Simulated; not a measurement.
**BaNaSbWO6: normal modes**

Aim: for BaNaSbWO6, relax the cell and compute the harmonic modes.

Program: an electronic-structure code. Level of theory: DFT PBEsol, scalar-relativistic, plane waves, PAW. These are calculated values, not measurements.

### 1 Starting point

The structure is cubic, space group F-43m (No. 216). The conventional cell has a = 8.456 Å, b = 8.456 Å, c = 8.456 Å, α = 90.00°, β = 90.00°, γ = 90.00°. Na (site symmetry -43m) is surrounded by 12 O at 2.99 Å. Ba (site symmetry -43m) has 12 O at 2.99 Å as nearest neighbours. Around Sb (site symmetry -43m) lie 6 O at 2.27 Å. W (site symmetry -43m) has 6 O at 1.96 Å as nearest neighbours. O (site symmetry 2mm) is surrounded by 1 W at 1.96 Å and 1 Sb at 2.27 Å.

Structure file:

```cif
data_structure
_symmetry_space_group_name_H-M 'F-43m'
_symmetry_Int_Tables_number 216
_cell_length_a 8.4557
_cell_length_b 8.4557
_cell_length_c 8.4557
_cell_angle_alpha 90.000
_cell_angle_beta 90.000
_cell_angle_gamma 90.000
_cell_volume 604.57
loop_
_atom_site_label
_atom_site_type_symbol
_atom_site_symmetry_multiplicity
_atom_site_Wyckoff_symbol
_atom_site_fract_x
_atom_site_fract_y
_atom_site_fract_z
_atom_site_occupancy
Na1 Na 4 c 0.25000 0.25000 0.25000 1
Ba1 Ba 4 d 0.25000 0.25000 0.75000 1
Sb1 Sb 4 a 0.00000 0.00000 0.00000 1
W1 W 4 b 0.50000 0.00000 0.00000 1
O1 O 24 f 0.26868 0.00000 0.00000 1
```

Source of the structure: the Materials Project (structure only).

### 2 A first look at the start

Input file input.yaml:

```yaml
crystal:
  lattice:
    - [0.0, 4.22784504, 4.22784504]
    - [4.22784504, 0.0, 4.22784504]
    - [4.22784504, 4.22784504, 0.0]
  atoms:
    - { symbol: Na, position: [0.75, 0.75, 0.75] }
    - { symbol: Ba, position: [0.25, 0.25, 0.25] }
    - { symbol: Sb, position: [0.0, 0.0, 0.0] }
    - { symbol: W, position: [0.5, 0.5, 0.5] }
    - { symbol: O, position: [0.73132166, 0.26867834, 0.26867834] }
    - { symbol: O, position: [0.26867834, 0.73132166, 0.73132166] }
    - { symbol: O, position: [0.73132166, 0.73132166, 0.26867834] }
    - { symbol: O, position: [0.26867834, 0.26867834, 0.73132166] }
    - { symbol: O, position: [0.26867834, 0.73132166, 0.26867834] }
    - { symbol: O, position: [0.73132166, 0.26867834, 0.73132166] }
basis:
  ecutwfc: 420
kpoints:
  mp_grid: { grid: [4, 4, 4] }
hamiltonian:
  xc: pbesol
scf:
  occupations: { method: gaussian, width: 0.1 }
output:
  forces: true
  stress: true
  eigenvalues: true
```

Run with:

```
$ dft run input.yaml --threads 2 --pin off --max-ram 5120MiB --backend cpu --events-out ev --progress --plain --runs-dir out
```

Output (excerpt; [...] marks lines left out):

```text
[...]
SCF converged after 7 iterations
Free energy (F): -27373.406253 eV
[...]
E sigma→0 (E₀):  -27373.406253 eV
Fermi energy:    9.665240 eV
[...]
--- Forces (eV/Å), atoms counted from 1 ---
  atom   1  Na    -0.00000000     0.00000000    -0.00000000
  atom   2  Ba     0.00000000    -0.00000000     0.00000000
  atom   3  Sb     0.00000000    -0.00000000    -0.00000000
  atom   4  W     -0.00000000     0.00000000    -0.00000000
  atom   5  O      0.77801317     0.00000000    -0.00000000
  atom   6  O     -0.77801317    -0.00000000     0.00000000
  atom   7  O      0.00000000    -0.00000000    -0.77801317
  atom   8  O     -0.00000000     0.00000000     0.77801317
[...]
--- Stress (GPa, compression-positive) ---
       -6.634992      -0.000000      -0.000000
        0.000000      -6.634992       0.000000
       -0.000000       0.000000      -6.634992
  P = ⅓ Tr σ = -6.6350 GPa (-66.350 kbar)
--- Band table (eV; the first three rows and the last of 8) ---
[...]
```

It took 3.3 s on 2 threads of Arm Neoverse V2, shared host; peak memory 0.44 GiB.

Read-out: pressure -6.6 GPa, largest force 0.78 eV/Å, gap on this mesh 0.93 eV. Stress or forces are large, so a loose relaxation on a coarse mesh comes first.

### 3 Rough relaxation on the coarse mesh

Changes to input.yaml since step 2:

```diff
@@ -28 +28,6 @@
   eigenvalues: true
+relax:
+  adjacent_minimum: "off"
+  f_tol: 0.05
+  max_steps: 80
+  cell: { stress_tol: 0.5 }
```

Run with:

```
$ dft run input.yaml --threads 2 --pin off --max-ram 5120MiB --backend cpu --events-out ev --progress --plain --runs-dir out
```

Output:

```text
Warning: RAYON_NUM_THREADS=2 ignored (pool sized by the plan → 2); use --threads N
Engine: dft, aarch64-unknown-linux-gnu
Pseudopotentials: kind: paw
Pseudopotential: Na, paw, valence charge 9, recommended cutoff 420 eV (normal), Na.paw
Pseudopotential: Ba, paw, valence charge 10, recommended cutoff 420 eV (normal), Ba.paw
Pseudopotential: Sb, paw, valence charge 15, recommended cutoff 420 eV (normal), Sb.paw
Pseudopotential: W, paw, valence charge 14, recommended cutoff 420 eV (normal), W.paw
Pseudopotential: O, paw, valence charge 6, recommended cutoff 420 eV (normal), O.paw
Functional definition: PBEsol
  exchange = pbesol_x
  correlation = pbesol_c
Crystal: 10 atoms, lattice volume = 151.143 Å³
Basis set: ecut = 420 eV, 2891 PW (Γ), exchange–correlation on 80×80×80 points (8 copies of the dense FFT grid, shifted against one another)
Bands: 52, of which v1, the nominal top of the filled ones, is band 42 counted from 1 (41 counted from 0)
Symmetry: 24 space group operations
Space group: F-43m (ITA 216), of the structure as read, at distance tolerance 5.3e-5 Å
k-points: 8 of 64 (time reversal used)
Non-local potential: Na, projectors of the file, l = 0: 3, l = 1: 2, l = 2: 1
Non-local potential: Ba, projectors of the file, l = 0: 3, l = 1: 2, l = 2: 2, l = 3: 2
Non-local potential: Sb, projectors of the file, l = 0: 2, l = 1: 2, l = 2: 2, l = 3: 2
Non-local potential: W, projectors of the file, l = 0: 3, l = 1: 2, l = 2: 2, l = 3: 1
Non-local potential: O, projectors of the file, l = 0: 2, l = 1: 2, l = 2: 1
PAW form: soft (Blöchl's): semilocal exchange-correlation on the pseudo side does not see the compensation charge
PAW frozen core: Na, regenerated for the run's functional, and the local potential with it (the file was generated under x = pbe(κ = 0.804, μ = 0.2195149727645171), c = pbe(β = 0.06672455060314922))
PAW frozen core: Ba, regenerated for the run's functional, and the local potential with it (the file was generated under x = pbe(κ = 0.804, μ = 0.2195149727645171), c = pbe(β = 0.06672455060314922))
PAW frozen core: Sb, regenerated for the run's functional, and the local potential with it (the file was generated under x = pbe(κ = 0.804, μ = 0.2195149727645171), c = pbe(β = 0.06672455060314922))
PAW frozen core: W, regenerated for the run's functional, and the local potential with it (the file was generated under x = pbe(κ = 0.804, μ = 0.2195149727645171), c = pbe(β = 0.06672455060314922))
PAW frozen core: O, regenerated for the run's functional, and the local potential with it (the file was generated under x = pbe(κ = 0.804, μ = 0.2195149727645171), c = pbe(β = 0.06672455060314922))
PAW one-centre angular grid: Na, 110 points (default); XC on 64 Gauss nodes
PAW one-centre angular grid: Ba, 194 points (default); XC on 64 Gauss nodes
PAW one-centre angular grid: Sb, 590 points (default); XC on 64 Gauss nodes
PAW one-centre angular grid: W, 590 points (default); XC on 64 Gauss nodes
PAW one-centre angular grid: O, 110 points (default); XC on 64 Gauss nodes
Initial density: superposition of atomic densities (neutral atoms: chi_scale 0, normalization atom), corrected by the library's trained network
Initial wavefunctions: pseudopotential atomic-orbital guess
Functional: x = pbesol(κ = 0.804, μ = 0.12345679012345678), c = pbesol(β = 0.046)
SCF iter   1: F=—  HF=-27373.467551 eV  |F-HF|=—  |Δ(HF+E_count)|=         —  Δρ=1.21e-2  dr2=2.23e-1  ethr=1.77e-3  ⟨swp⟩=8.2  Hψ=1831  notcnv=0
preconditioner: auto → Resta (q_TF=auto, 2.474 Å⁻¹)  ε∞=4.3  [insulator: Δε(μ)=0.937 eV  Ē_g=13.156 eV  σ=0.100 eV  W_gap=1.00  n_scr=50 (ndim 8)  ℏωp=23.8 eV  f_vac=0.052  D(μ)=0.00/eV (n_scr^D=0)  ε∞_Penn≈4.3]
SCF iter   2: F=—  HF=-27373.409299 eV  |F-HF|=—  |Δ(HF+E_count)|=   5.83e-2  Δρ=3.19e-3  dr2=1.78e-2  ethr=2.65e-4  ⟨swp⟩=2.0  Hψ=684  notcnv=0  defer=28
SCF iter   3: F=—  HF=-27373.406591 eV  |F-HF|=—  |Δ(HF+E_count)|=   2.71e-3  Δρ=1.49e-3  dr2=2.81e-3  ethr=2.12e-5  ⟨swp⟩=2.0  Hψ=674  notcnv=0  defer=28
SCF iter   4: F=—  HF=-27373.406189 eV  |F-HF|=—  |Δ(HF+E_count)|=   4.02e-4  Δρ=6.78e-4  dr2=3.33e-4  ethr=3.35e-6  ⟨swp⟩=2.0  Hψ=569  notcnv=0  defer=28
SCF iter   5: F=—  HF=-27373.406219 eV  |F-HF|=—  |Δ(HF+E_count)|=   3.09e-5  Δρ=7.66e-5  dr2=9.57e-6  ethr=3.96e-7  ⟨swp⟩=2.1  Hψ=551  notcnv=0  defer=28
SCF iter   6: F=—  HF=-27373.406252 eV  |F-HF|=—  |Δ(HF+E_count)|=   3.29e-5  Δρ=2.29e-5  dr2=1.05e-6  ethr=1.14e-8  ⟨swp⟩=2.0  Hψ=669  notcnv=0  defer=28
SCF iter   7: F=-27373.406253 eV  HF=-27373.406253 eV  |F-HF|=2.88e-8  |Δ(HF+E_count)|=   1.15e-7  Δρ=4.52e-6  dr2=6.46e-8  ethr=1.19e-10  ⟨swp⟩=11.6  Hψ=2433  notcnv=0
SCF 1 converged in 7 iterations: F = -27373.406253 eV  dr2 = 6.46e-8
relax step   1: F+E_penalty+E_count = -27373.40625250 eV  Δ(F+E_penalty+E_count) = +0.000e0 eV  max|allowed force component| = 7.780e-1 eV/Å  Δτ_max = 0.0000 Å  P = -6.635 GPa  Ω = 151.143 Å³  (7 SCF iters, dr2 threshold 1.00e-7 eV, accepted)
Crystal: 10 atoms, lattice volume = 142.283 Å³
Basis set: ecut = 420 eV, 2733 PW (Γ), exchange–correlation on 80×80×80 points (8 copies of the dense FFT grid, shifted against one another)
Initial density: handed on by an earlier stage of this run
Initial wavefunctions: those handed on with the density
iter 1 solved again at ethr=8.30e-5 eV; its pass at ethr=3.10e-3 eV (dr2=6.97e-2 eV) is discarded
SCF iter   1: F=—  HF=-27373.581454 eV  |F-HF|=—  |Δ(HF+E_count)|=         —  Δρ=7.64e-3  dr2=6.92e-2  ethr=8.30e-5  ⟨swp⟩=1.4  Hψ=2095  notcnv=0
preconditioner: auto → Resta (q_TF=auto, 2.499 Å⁻¹)  ε∞=4.2  [insulator: Δε(μ)=0.818 eV  Ē_g=13.649 eV  σ=0.100 eV  W_gap=1.00  n_scr=26 (ndim 8)  ℏωp=24.5 eV  f_vac=0.032  D(μ)=0.00/eV (n_scr^D=0)  ε∞_Penn≈4.2]
SCF iter   2: F=—  HF=-27373.567137 eV  |F-HF|=—  |Δ(HF+E_count)|=   1.43e-2  Δρ=2.90e-3  dr2=1.13e-2  ethr=8.23e-5  ⟨swp⟩=2.0  Hψ=659  notcnv=0
SCF iter   3: F=—  HF=-27373.565101 eV  |F-HF|=—  |Δ(HF+E_count)|=   2.04e-3  Δρ=1.50e-3  dr2=3.31e-3  ethr=1.34e-5  ⟨swp⟩=2.0  Hψ=603  notcnv=0
SCF iter   4: F=—  HF=-27373.564574 eV  |F-HF|=—  |Δ(HF+E_count)|=   5.27e-4  Δρ=6.12e-4  dr2=6.48e-4  ethr=3.94e-6  ⟨swp⟩=2.1  Hψ=622  notcnv=0
SCF iter   5: F=—  HF=-27373.564476 eV  |F-HF|=—  |Δ(HF+E_count)|=   9.71e-5  Δρ=1.18e-4  dr2=4.67e-5  ethr=7.71e-7  ⟨swp⟩=2.1  Hψ=712  notcnv=0
SCF iter   6: F=—  HF=-27373.564474 eV  |F-HF|=—  |Δ(HF+E_count)|=   2.45e-6  Δρ=2.75e-5  dr2=3.35e-6  ethr=5.56e-8  ⟨swp⟩=2.1  Hψ=646  notcnv=0
SCF iter   7: F=-27373.564473 eV  HF=-27373.564473 eV  |F-HF|=2.03e-7  |Δ(HF+E_count)|=   8.21e-7  Δρ=1.15e-5  dr2=2.96e-7  ethr=1.19e-9  ⟨swp⟩=9.2  Hψ=2164  notcnv=0
SCF 2 converged in 7 iterations: F = -27373.564473 eV  dr2 = 2.96e-7
relax step   2: F+E_penalty+E_count = -27373.56447296 eV  Δ(F+E_penalty+E_count) = -1.582e-1 eV  max|allowed force component| = 6.626e-2 eV/Å  Δτ_max = 0.0029 Å  P = +2.781 GPa  Ω = 142.283 Å³  energy of the carried Pulay correction = +3.015e-2 eV  (7 SCF iters, dr2 threshold 1.00e-6 eV, accepted)
Crystal: 10 atoms, lattice volume = 145.209 Å³
Basis set: ecut = 420 eV, 2741 PW (Γ), exchange–correlation on 80×80×80 points (8 copies of the dense FFT grid, shifted against one another)
iter 1 solved again at ethr=1.02e-5 eV; its pass at ethr=3.10e-3 eV (dr2=8.59e-3 eV) is discarded
SCF iter   1: F=—  HF=-27373.581690 eV  |F-HF|=—  |Δ(HF+E_count)|=         —  Δρ=2.32e-3  dr2=8.59e-3  ethr=1.02e-5  ⟨swp⟩=2.0  Hψ=2197  notcnv=0
preconditioner: auto → Resta (q_TF=auto, 2.490 Å⁻¹)  ε∞=4.2  [insulator: Δε(μ)=0.844 eV  Ē_g=13.484 eV  σ=0.100 eV  W_gap=1.00  n_scr=26 (ndim 8)  ℏωp=24.3 eV  f_vac=0.044  D(μ)=0.00/eV (n_scr^D=0)  ε∞_Penn≈4.2]
SCF iter   2: F=—  HF=-27373.580050 eV  |F-HF|=—  |Δ(HF+E_count)|=   1.64e-3  Δρ=9.66e-4  dr2=1.35e-3  ethr=1.02e-5  ⟨swp⟩=2.0  Hψ=588  notcnv=0
SCF iter   3: F=—  HF=-27373.579795 eV  |F-HF|=—  |Δ(HF+E_count)|=   2.55e-4  Δρ=5.08e-4  dr2=4.22e-4  ethr=1.61e-6  ⟨swp⟩=2.0  Hψ=674  notcnv=0
SCF iter   4: F=—  HF=-27373.579768 eV  |F-HF|=—  |Δ(HF+E_count)|=   2.69e-5  Δρ=2.21e-4  dr2=1.09e-4  ethr=5.02e-7  ⟨swp⟩=1.4  Hψ=513  notcnv=0
SCF iter   5: F=—  HF=-27373.579748 eV  |F-HF|=—  |Δ(HF+E_count)|=   2.02e-5  Δρ=5.35e-5  dr2=7.88e-6  ethr=1.30e-7  ⟨swp⟩=2.8  Hψ=711  notcnv=0
SCF iter   6: F=-27373.579748 eV  HF=-27373.579748 eV  |F-HF|=1.73e-7  |Δ(HF+E_count)|=   4.47e-7  Δρ=1.01e-5  dr2=4.85e-7  ethr=1.19e-9  ⟨swp⟩=7.5  Hψ=2346  notcnv=0
SCF 3 converged in 6 iterations: F = -27373.579748 eV  dr2 = 4.85e-7
relax step   3: F+E_penalty+E_count = -27373.57974760 eV  Δ(F+E_penalty+E_count) = -1.527e-2 eV  max|allowed force component| = 4.810e-2 eV/Å  Δτ_max = 0.0061 Å  P = -0.166 GPa  Ω = 145.209 Å³  energy of the carried Pulay correction = +1.999e-2 eV  (6 SCF iters, dr2 threshold 1.00e-6 eV, accepted)
Initial wavefunctions: pseudopotential atomic-orbital guess (no wavefunctions were taken with the density)
iter 1 solved again at ethr=4.34e-7 eV; its pass at ethr=3.10e-3 eV (dr2=3.65e-4 eV) is discarded
SCF iter   1: F=—  HF=-27373.564470 eV  |F-HF|=—  |Δ(HF+E_count)|=         —  Δρ=2.65e-4  dr2=1.54e-5  ethr=4.34e-7  ⟨swp⟩=3.0  Hψ=2970  notcnv=0
preconditioner: auto → Resta (q_TF=auto, 2.490 Å⁻¹)  ε∞=4.2  [insulator: Δε(μ)=0.881 eV  Ē_g=13.491 eV  σ=0.100 eV  W_gap=1.00  n_scr=26 (ndim 8)  ℏωp=24.3 eV  f_vac=0.042  D(μ)=0.00/eV (n_scr^D=0)  ε∞_Penn≈4.2]
SCF iter   2: F=—  HF=-27373.564510 eV  |F-HF|=—  |Δ(HF+E_count)|=   3.96e-5  Δρ=1.29e-4  dr2=5.23e-6  ethr=1.83e-8  ⟨swp⟩=2.0  Hψ=752  notcnv=0
SCF iter   3: F=—  HF=-27373.564518 eV  |F-HF|=—  |Δ(HF+E_count)|=   7.78e-6  Δρ=5.68e-5  dr2=8.81e-7  ethr=6.23e-9  ⟨swp⟩=2.1  Hψ=537  notcnv=0
SCF iter   4: F=—  HF=-27373.564519 eV  |F-HF|=—  |Δ(HF+E_count)|=   1.07e-6  Δρ=4.78e-6  dr2=5.69e-8  ethr=1.05e-9  ⟨swp⟩=2.1  Hψ=641  notcnv=0
SCF iter   5: F=—  HF=-27373.564519 eV  |F-HF|=—  |Δ(HF+E_count)|=   1.14e-9  Δρ=1.82e-6  dr2=1.54e-8  ethr=1.19e-11  ⟨swp⟩=6.9  Hψ=1900  notcnv=0
SCF iter   6: F=-27373.564519 eV  HF=-27373.564519 eV  |F-HF|=2.51e-10  |Δ(HF+E_count)|=   3.57e-9  Δρ=4.74e-7  dr2=4.65e-10  ethr=1.19e-11  ⟨swp⟩=4.1  Hψ=1425  notcnv=0
SCF 4 converged in 6 iterations: F = -27373.564519 eV  dr2 = 4.65e-10
relax step   4: F+E_penalty+E_count = -27373.56451862 eV  Δ(F+E_penalty+E_count) = +1.523e-2 eV  max|allowed force component| = 4.825e-2 eV/Å  Δτ_max = 0.0000 Å  P = -0.363 GPa  Ω = 145.209 Å³  stress off target by 3.63e-1 GPa  SCF on the basis re-selected at this cell (its energy is not comparable with the rows above)  (6 SCF iters)
basis re-selected at this cell: Δ(F+E_penalty+E_count) = +1.523e-2 eV, ΔP = -0.197 GPa vs the last step (what re-selecting the basis moved, of the pressure what is left beyond the Pulay correction that the steps carried, after the strain that the cell walked since its last selection, with what the two solves' SCF thresholds leave and, on support functions, any second-order correction that the steps lacked; it is no measure of the basis error at this ecutwfc). This SCF's stress stands 3.63e-1 GPa from its target on what of the cell is left free (relax.cell.stress_tol is 5.00e-1 GPa) and its largest allowed force component is 4.82e-2 eV/Å (relax.f_tol is 5.00e-2 eV/Å): within both
SCF converged after 6 iterations
Free energy (F): -27373.564519 eV
Harris-Foulkes:  -27373.564519 eV  (|F-HF|=2.51e-10)
Internal energy: -27373.564519 eV  (E = F + TS)
E sigma→0 (E₀):  -27373.564519 eV
Fermi energy:    10.398873 eV
--- Per-component energies (eV) ---
  E_band       = -629.116278
  E_kinetic    = 1992.481316
  E_local      = -6349.261087  (includes V_loc(G=0)·N_el)
  E_nonlocal   = 825.733431
  E_hartree    = 2443.576864
  E_xc         = -1046.389485
  E_vxc        = -1082.757652  (∫ρ·V_xc dr)
  E_paw        = -19238.043877  (= ΣΔE_a)
  E_vpaw       = -902.480209  (= ΣTr[D̂ρ^β])
  E_aug_tail   = 0.014541  (compensation charges beyond the density's cutoff)
  E_ewald      = -6002.647725
  E_core_change = 0.971504  (= ΣΔE_core)
  E_smearing   = -0.000000  (= −TS)
  E_closure    = 0.000000  (closes the sum)
  Σ components = -27373.564519   (vs F -27373.564519, Δ=0.00e0)
--- Forces (eV/Å), atoms counted from 1 ---
  atom   1  Na    -0.00000000     0.00000000     0.00000000
  atom   2  Ba    -0.00000000    -0.00000000    -0.00000000
  atom   3  Sb     0.00000000    -0.00000000    -0.00000000
  atom   4  W      0.00000000     0.00000000     0.00000000
  atom   5  O      0.04824867    -0.00000000     0.00000000
  atom   6  O     -0.04824867     0.00000000     0.00000000
  atom   7  O      0.00000000    -0.00000000    -0.04824867
  atom   8  O     -0.00000000     0.00000000     0.04824867
  atom   9  O     -0.00000000     0.04824867     0.00000000
  atom  10  O      0.00000000    -0.04824867    -0.00000000
  max |Σ_I F_I| component: 1.97e-17 eV/Å
--- Stress (GPa, compression-positive) ---
       -0.363236      -0.000000      -0.000000
       -0.000000      -0.363236      -0.000000
       -0.000000      -0.000000      -0.363236
  P = ⅓ Tr σ = -0.3632 GPa (-3.632 kbar)
--- Band table (eV; the first three rows and the last of 8) ---
  k-point 0: bands = ["-66.3012", "-42.1567", "-30.5740", "-30.5740", "-30.5740", "-19.5430", "-19.5430", "-19.5188", "-19.5188", "-19.5188", "-17.3300", "-14.2301", "-14.2301", "-14.2301", "-9.5668", "-8.5357", "-8.5357", "-8.1089", "-8.1089", "-8.1089", "-2.7964", "-2.7964", "-2.7964", "-0.6140", "3.6499", "3.6499", "3.9138", "3.9138", "3.9138", "4.3866", "4.3866", "4.3866", "6.7977", "6.7977", "6.7977", "7.0317", "7.0317", "7.0317", "7.8806", "7.8806", "7.8806", "8.1866", "11.1239", "11.1239", "11.1239", "12.9421", "13.1874", "13.1874", "13.1874", "13.9595", "13.9595", "16.2388"]
  k-point 1: bands = ["-66.3012", "-42.1567", "-30.5741", "-30.5740", "-30.5740", "-19.5429", "-19.5429", "-19.5190", "-19.5188", "-19.5188", "-17.3244", "-14.2311", "-14.2303", "-14.2303", "-9.4658", "-8.6557", "-8.6557", "-8.3551", "-7.9794", "-7.9794", "-2.7296", "-2.7296", "-2.5617", "-0.1783", "2.9141", "2.9141", "3.4147", "4.0657", "4.0928", "4.0928", "5.1790", "5.1790", "6.1424", "6.4881", "6.4881", "6.8981", "7.0363", "7.0363", "7.6199", "7.6199", "7.7542", "9.1871", "11.0579", "11.2852", "11.2852", "13.1157", "13.1157", "13.2014", "14.0087", "14.4408", "14.4408", "15.8386"]
  k-point 2: bands = ["-66.3012", "-42.1567", "-30.5742", "-30.5740", "-30.5740", "-19.5428", "-19.5428", "-19.5192", "-19.5188", "-19.5188", "-17.3187", "-14.2320", "-14.2305", "-14.2305", "-9.3012", "-8.7409", "-8.7409", "-8.6559", "-7.8846", "-7.8846", "-2.6604", "-2.6604", "-2.3121", "0.3984", "2.5619", "2.5619", "2.6384", "3.9921", "4.1023", "4.1023", "5.4934", "5.8213", "5.8213", "6.2803", "6.2803", "6.9782", "6.9782", "7.0415", "7.3216", "7.3216", "7.5867", "9.9579", "10.8398", "11.3313", "11.3313", "13.0686", "13.0686", "13.8323", "14.8608", "14.8608", "14.9044", "15.2829"]
  k-point 7: bands = ["-66.3012", "-42.1567", "-30.5741", "-30.5741", "-30.5741", "-19.5432", "-19.5428", "-19.5194", "-19.5187", "-19.5187", "-17.3149", "-14.2318", "-14.2315", "-14.2308", "-9.2212", "-9.0801", "-8.6411", "-8.1945", "-8.1022", "-8.0400", "-2.5200", "-2.4478", "-2.4182", "-0.2802", "2.6143", "3.6313", "3.7894", "3.9671", "4.2245", "4.6249", "4.6617", "5.0084", "5.9369", "5.9669", "6.3311", "6.4782", "6.5331", "6.5522", "6.9412", "7.3979", "7.5803", "8.6751", "11.3049", "11.4653", "12.0050", "13.0276", "14.2648", "14.3712", "15.0633", "15.3390", "15.3905", "15.8402"]
--- Relaxed structure (3 steps of the walk, 3 accepted, 1 SCFs on fresh bases) ---
  F+E_penalty+E_count = -27373.56451862 eV   max|allowed force component| = 4.825e-2 eV/Å   (the final SCF, on the basis selected at the relaxed cell)
  cell:  # Å, volume = 145.2086 Å³
    - [1.8852876521713686e-33, 4.171774343013597, 4.171774343013597]
    - [4.171774343013597, 1.98719509282928e-33, 4.171774343013597]
    - [4.171774343013597, 4.171774343013597, 6.012538998816796e-33]
  atoms:
    - { symbol: Na, position: [0.75, 0.75, 0.75] }
    - { symbol: Ba, position: [0.25, 0.25, 0.25] }
    - { symbol: Sb, position: [2.5644321450475777e-20, -1.5386592870288037e-20, -3.590205003066294e-20] }
    - { symbol: W, position: [0.5, 0.5, 0.5] }
    - { symbol: O, position: [0.7302506397949591, 0.2697493602050409, 0.2697493602050409] }
    - { symbol: O, position: [0.2697493602050409, 0.7302506397949591, 0.7302506397949591] }
    - { symbol: O, position: [0.7302506397949591, 0.7302506397949591, 0.2697493602050409] }
    - { symbol: O, position: [0.2697493602050409, 0.2697493602050409, 0.7302506397949591] }
    - { symbol: O, position: [0.2697493602050409, 0.7302506397949591, 0.2697493602050409] }
    - { symbol: O, position: [0.7302506397949591, 0.2697493602050409, 0.7302506397949591] }
```

It took 15 s on 2 threads of Arm Neoverse V2, shared host; peak memory 0.46 GiB.

Step by step:

```
step  E - E(step 1) (eV/cell)  largest force component (eV/Å)  pressure (GPa)  volume (Å³)
   1                   0.0000                          0.7780           -6.63       151.14
   2                  -0.1582                          0.0663            2.78       142.28
   3                  -0.1735                          0.0481           -0.17       145.21
   4                  -0.1583                          0.0482           -0.36       145.21
```

Step 1 is the start. Step 4 repeats the geometry before it on a plane-wave basis chosen anew for that cell, so its energy need not be comparable with the rows above.

Lengths and angles in the start's conventional setting:

|  | before | after | change |
| --- | --- | --- | --- |
| a (Å) | 8.456 | 8.344 | -1.3 % |
| b (Å) | 8.456 | 8.344 | -1.3 % |
| c (Å) | 8.456 | 8.344 | -1.3 % |
| volume (Å³/atom) | 15.11 | 14.52 | -3.9 % |
| shortest distance (Å) | 1.956 | 1.921 | -1.8 % |
| space group (0.01 Å) | F-43m | F-43m | same |

Forces and stress were held to the start's 24 operations: a distortion of lower symmetry was not tested.

[end of part 1 of 3]
